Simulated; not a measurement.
# Ionisation energy and size from Mg³⁺ to Ar³⁺

How do ionisation energy and radius run along this set of elements? Each needs two runs, the species and its ion; the difference of their energies is the Δ-SCF value.

Method: non-relativistic Kohn-Sham, r2SCAN, spin-polarised, spherical densities, point nucleus; open shells are filled with parallel spins first. Code: a radial shooting solver on a logarithmic mesh, Libxc functionals.

**Measured values to compare with.**

From NIST Atomic Spectra Database: ionisation energy of Al³⁺ 119.992 eV; ionisation energy of Si³⁺ 45.1418 eV; ionisation energy of P³⁺ 51.4439 eV.

The results are compared with them further down.

**1. The atom as given**

- species: Mg³⁺, Al³⁺, Si³⁺, P³⁺, S³⁺, Cl³⁺, Ar³⁺
- runs: 14, each species and its next ion

In the logs a row gives level, spin channel, occupation and eigenvalue; Etot, Ekin, Encl (electron-nucleus), Eh (Hartree) and Exc are energies, all in hartree; err is the last residual, it the number of iterations.

**2. Mg³⁺, [He] 2s2 2p5**

Settings of this run:

```text
Z 12
configuration [He] 2s2 2p5
relativity non-relativistic
functional r2scan,r2scan
spin polarised
nucleus point
```

Standard output:

```text
1s      1   1.0000         -48.67924434
2s      1   1.0000          -4.89369990
2p      1   3.0000          -3.64426523
1s      2   1.0000         -48.61715208
2s      2   1.0000          -4.77302747
2p      2   2.0000          -3.50675840
Etot -196.22518015867138
Ekin 195.9378269816895
Encl -453.8440465081095
Eh 76.76104100576616
Exc -15.08000163801757
err 1.16597530834009e-07
it 11
```

Highest occupied level: 2p down at -95.424 eV.

Radial moments (bohr):

```csv
level,occupation,energy (eV),<r>,outermost maximum (interpolated),90 % within,nodes
1s up,1,-1324.6,0.1309,0.0854,0.234,0
1s down,1,-1322.9,0.1307,0.0854,0.233,0
2s up,1,-133.16,0.6687,0.537,1.05,1
2s down,1,-129.88,0.6741,0.540,1.06,1
2p up,3,-99.166,0.6367,0.464,1.07,0
2p down,2,-95.424,0.6459,0.469,1.08,0
```

Radial density 4πr²ρ:

| r (bohr) | 4πr²ρ (e/bohr) |
| --- | --- |
| 0.00510 | 0.3170 |
| 0.00691 | 0.5574 |
| 0.00936 | 0.9654 |
| 0.0127 | 1.637 |
| 0.0171 | 2.666 |
| 0.0231 | 4.236 |
| 0.0313 | 6.395 |
| 0.0425 | 9.014 |
| 0.0575 | 11.59 |
| 0.0774 | 13.18 |
| 0.105 | 12.91 |
| 0.142 | 10.64 |
| 0.193 | 7.940 |
| 0.261 | 7.180 |
| 0.354 | 8.849 |
| 0.476 | 10.33 |
| 0.645 | 8.956 |
| 0.874 | 5.150 |
| 1.18 | 1.787 |
| 1.60 | 0.3262 |
| 2.16 | 0.02820 |

**3. Mg⁴⁺, [He] 2s2 2p4**

Settings of this run:

```text
Z 12
configuration [He] 2s2 2p4
relativity non-relativistic
functional r2scan,r2scan
spin polarised
nucleus point
```

Standard output:

```text
1s      1   1.0000         -50.24360887
2s      1   1.0000          -6.11536988
2p      1   3.0000          -4.90736942
1s      2   1.0000         -50.10178345
2s      2   1.0000          -5.83524557
2p      2   1.0000          -4.58138740
Etot -192.185337538862
Ekin 191.94172894521859
Encl -435.67075050605195
Eh 65.66644332443964
Exc -14.122759302468264
err 1.5521331220889984e-07
it 11
```

E(Mg⁴⁺) − E(Mg³⁺) = 109.93 eV.

**4. Al³⁺, [Ne]**

Settings of this run:

```text
Z 13
configuration [Ne]
relativity non-relativistic
functional r2scan,r2scan
spin polarised
nucleus point
```

Standard output:

```text
1s      1   1.0000         -57.08163365
2s      1   1.0000          -5.34968549
2p      1   3.0000          -3.88573287
1s      2   1.0000         -57.08163365
2s      2   1.0000          -5.34968549
2p      2   3.0000          -3.88573287
Etot -240.39366718017126
Ekin 240.06094563371664
Encl -561.3184060956125
Eh 98.69078942652854
Exc -17.826996144803896
err 1.0159034713863644e-06
it 10
```

Highest occupied level: 2p at -105.74 eV.

**5. Al⁴⁺, [He] 2s2 2p5**

Settings of this run:

```text
Z 13
configuration [He] 2s2 2p5
relativity non-relativistic
functional r2scan,r2scan
spin polarised
nucleus point
```

Standard output:

```text
1s      1   1.0000         -58.73079941
2s      1   1.0000          -6.64566821
2p      1   3.0000          -5.22154807
1s      2   1.0000         -58.65899269
2s      2   1.0000          -6.51111819
2p      2   2.0000          -5.06520037
Etot -235.92443360350978
Ekin 235.62870665297496
Encl -540.5107392168052
Eh 85.62282318307838
Exc -16.66522422275797
err 4.859176809597663e-07
it 11
```

Ionisation energy of Al³⁺: 121.61 eV.

**6. Si³⁺, [Ne] 3s1**

Settings of this run:

```text
Z 14
configuration [Ne] 3s1
relativity non-relativistic
functional r2scan,r2scan
spin polarised
nucleus point
```

Standard output:

```text
1s      1   1.0000         -67.25099502
2s      1   1.0000          -6.58372432
2p      1   3.0000          -4.92778752
3s      1   1.0000          -1.49094909
1s      2   1.0000         -67.24386325
2s      2   1.0000          -6.57666265
2p      2   3.0000          -4.91752107
3s      2   0.0000          -1.30365218
Etot -287.2309214661803
Ekin 286.8739878901039
Encl -669.9993382250404
Eh 115.80728352538517
Exc -19.91285465662889
err 1.0876759342534894e-06
it 12
```

3s up is the highest filled level (-40.571 eV).

**7. Si⁴⁺, [Ne]**

Settings of this run:

```text
Z 14
configuration [Ne]
relativity non-relativistic
functional r2scan,r2scan
spin polarised
nucleus point
```

Standard output:

```text
1s      1   1.0000         -67.88554018
2s      1   1.0000          -7.18523816
2p      1   3.0000          -5.52801682
1s      2   1.0000         -67.88554018
2s      2   1.0000          -7.18523816
2p      2   3.0000          -5.52801682
Etot -285.5768376156991
Ekin 285.23533857676864
Encl -660.6251130682542
Eh 109.40736396962447
Exc -19.594427093838007
err 7.810867892659066e-07
it 10
```

Ionisation energy of Si³⁺: 45.010 eV.

**8. P³⁺, [Ne] 3s2**

Settings of this run:

```text
Z 15
configuration [Ne] 3s2
relativity non-relativistic
functional r2scan,r2scan
spin polarised
nucleus point
```

Standard output:

```text
1s      1   1.0000         -78.27217882
2s      1   1.0000          -7.93375825
2p      1   3.0000          -6.07996736
3s      1   1.0000          -1.67980641
1s      2   1.0000         -78.27217882
2s      2   1.0000          -7.93375825
2p      2   3.0000          -6.07996736
3s      2   1.0000          -1.67980641
Etot -339.00996873877256
Ekin 338.6120617740758
Encl -790.3623232807845
Eh 134.83223501502766
Exc -22.091942247091524
err 2.2809163447518633e-07
it 11
```

The top filled level is 3s, -45.710 eV.

**9. P⁴⁺, [Ne] 3s1**

Settings of this run:

```text
Z 15
configuration [Ne] 3s1
relativity non-relativistic
functional r2scan,r2scan
spin polarised
nucleus point
```

Standard output:

```text
1s      1   1.0000         -78.95667237
2s      1   1.0000          -8.58239055
2p      1   3.0000          -6.73165746
3s      1   1.0000          -2.19352467
1s      2   1.0000         -78.94749995
2s      2   1.0000          -8.57339992
2p      2   3.0000          -6.71881778
3s      2   0.0000          -1.96416059
Etot -337.1493996218603
Ekin 336.7831464471408
Encl -779.6888401271559
Eh 127.49140909365099
Exc -21.73511503549616
err 1.21796953765298e-06
it 11
```

E(P⁴⁺) − E(P³⁺) = 50.629 eV.

**10. S³⁺, [Ne] 3s2 3p1**

Settings of this run:

```text
Z 16
configuration [Ne] 3s2 3p1
relativity non-relativistic
functional r2scan,r2scan
spin polarised
nucleus point
```

Standard output:

```text
1s      1   1.0000         -90.19020554
2s      1   1.0000          -9.44522833
2p      1   3.0000          -7.39439677
3s      1   1.0000          -1.96702093
3p      1   1.0000          -1.50836563
1s      2   1.0000         -90.18004852
2s      2   1.0000          -9.43865961
2p      2   3.0000          -7.38185740
3s      2   1.0000          -1.88550288
3p      2   0.0000          -1.43225113
Etot -395.547600671241
Ekin 395.1130259241759
Encl -921.8011776297834
Eh 155.55731445490437
Exc -24.416763420537833
err 8.004540988996549e-07
it 11
```

Highest occupied level: 3p up at -41.045 eV.

**11. S⁴⁺, [Ne] 3s2**

Settings of this run:

```text
Z 16
configuration [Ne] 3s2
relativity non-relativistic
functional r2scan,r2scan
spin polarised
nucleus point
```

Standard output:

```text
1s      1   1.0000         -90.87726961
2s      1   1.0000         -10.09368494
2p      1   3.0000          -8.04296547
3s      1   1.0000          -2.42441540
1s      2   1.0000         -90.87726961
2s      2   1.0000         -10.09368494
2p      2   3.0000          -8.04296547
3s      2   1.0000          -2.42441540
Etot -393.8186537771285
Ekin 393.41036242779256
Encl -910.8138196409689
Eh 147.55441423120092
Exc -23.96961079515303
err 3.9531599054553155e-07
it 11
```

E(S⁴⁺) − E(S³⁺) = 47.047 eV.

**12. Cl³⁺, [Ne] 3s2 3p2**

Settings of this run:

```text
Z 17
configuration [Ne] 3s2 3p2
relativity non-relativistic
functional r2scan,r2scan
spin polarised
nucleus point
```

Standard output:

```text
1s      1   1.0000        -102.95402408
2s      1   1.0000         -11.06749535
2p      1   3.0000          -8.81754240
3s      1   1.0000          -2.24604708
3p      1   2.0000          -1.71873909
1s      2   1.0000        -102.93055901
2s      2   1.0000         -11.05379852
2p      2   3.0000          -8.79025709
3s      2   1.0000          -2.08885368
3p      2   0.0000          -1.57080391
Etot -457.30206366758193
Ekin 456.8334936548345
Encl -1065.8175722316328
Eh 178.6029655045076
Exc -26.920950595291252
err 1.0559839695936059e-06
it 11
```

The top filled level is 3p up, -46.769 eV.

**13. Cl⁴⁺, [Ne] 3s2 3p1**

Settings of this run:

```text
Z 17
configuration [Ne] 3s2 3p1
relativity non-relativistic
functional r2scan,r2scan
spin polarised
nucleus point
```

Standard output:

```text
1s      1   1.0000        -103.68785006
2s      1   1.0000         -11.76111360
2p      1   3.0000          -9.51197233
3s      1   1.0000          -2.76350115
3p      1   1.0000          -2.21930952
1s      2   1.0000        -103.67480071
2s      2   1.0000         -11.75293922
2p      2   3.0000          -9.49622320
3s      2   1.0000          -2.66901697
3p      2   0.0000          -2.13127250
Etot -455.3346432373078
Ekin 454.88868191040814
Encl -1053.3327112030174
Eh 169.47666172505194
Exc -26.367275669750512
err 5.546198927781912e-07
it 11
```

Ionisation energy of Cl³⁺: 53.536 eV.

**14. Ar³⁺, [Ne] 3s2 3p3**

Settings of this run:

```text
Z 18
configuration [Ne] 3s2 3p3
relativity non-relativistic
functional r2scan,r2scan
spin polarised
nucleus point
```

Standard output:

```text
1s      1   1.0000        -116.56532520
2s      1   1.0000         -12.80200406
2p      1   3.0000         -10.35106829
3s      1   1.0000          -2.52354221
3p      1   3.0000          -1.92535524
1s      2   1.0000        -116.52544867
2s      2   1.0000         -12.78097687
2p      2   3.0000         -10.30694824
3s      2   1.0000          -2.29120633
3p      2   0.0000          -1.70611510
Etot -524.4269620781507
Ekin 523.926305793881
Encl -1222.8544894695137
Eh 204.10673983172182
Exc -29.60551823423986
err 9.91264878116802e-07
it 11
```

3p up is the highest filled level (-52.392 eV).

**15. Ar⁴⁺, [Ne] 3s2 3p2**

Settings of this run:

```text
Z 18
configuration [Ne] 3s2 3p2
relativity non-relativistic
functional r2scan,r2scan
spin polarised
nucleus point
```

Standard output:

```text
1s      1   1.0000        -117.34450391
2s      1   1.0000         -13.53993439
2p      1   3.0000         -11.09017839
3s      1   1.0000          -3.09114990
3p      1   2.0000          -2.47635816
1s      2   1.0000        -117.31523679
2s      2   1.0000         -13.52336153
2p      2   3.0000         -11.05679345
3s      2   1.0000          -2.91178478
3p      2   0.0000          -2.30714442
Etot -522.2280387214413
Ekin 521.7475090528094
Encl -1208.8079499957312
Eh 193.78707431478665
Exc -28.954672093306154
err 7.946683753769791e-07
it 11
```

Ionisation energy of Ar³⁺: 59.836 eV.

**16. What came out**

```
species  configuration  Δ-SCF (eV)           NIST (eV)  −ε(HOMO) (eV)  its level  widest level  its <r> (bohr)
   Mg³⁺   [He] 2s2 2p5      109.93  109.27 (semi-emp.)         95.424         2p            2s           0.674
   Al³⁺           [Ne]      121.61       119.99 (exp.)         105.74         2p            2s           0.623
   Si³⁺       [Ne] 3s1      45.010       45.142 (exp.)         40.571         3s            3s            1.85
    P³⁺       [Ne] 3s2      50.629       51.444 (exp.)         45.710         3s            3s            1.68
    S³⁺   [Ne] 3s2 3p1      47.047   47.22 (semi-emp.)         41.045         3p            3p            1.66
   Cl³⁺   [Ne] 3s2 3p2      53.536    53.2 (semi-emp.)         46.769         3p            3p            1.51
   Ar³⁺   [Ne] 3s2 3p3      59.836    59.6 (semi-emp.)         52.392         3p            3p            1.39
```

Reference values: NIST Atomic Spectra Database (exp. measured, semi-emp. semi-empirical, theory a theoretical value adopted there). By these runs, which need not match the measured order, Al³⁺ holds its electron most tightly (121.61 eV) and Si³⁺ least (45.010 eV); the widest outer orbital is the 3s of Si³⁺. Against the measured or semi-empirical entries the Δ-SCF values err by +0.1 % on average (signed), at worst -1.6 % (P³⁺). For Mg³⁺, Al³⁺ the highest level isn't the widest one, so −ε(HOMO) and <r> belong to different orbitals, and Δ-SCF follows the ion's typed configuration. Open shells are spherical and high-spin; term and fine-structure splittings are not resolved.

Time and hardware: 14 timed runs behind this took 0.09 to 0.13 s of wall time each (median 0.12 s), on one thread (processor not recorded).
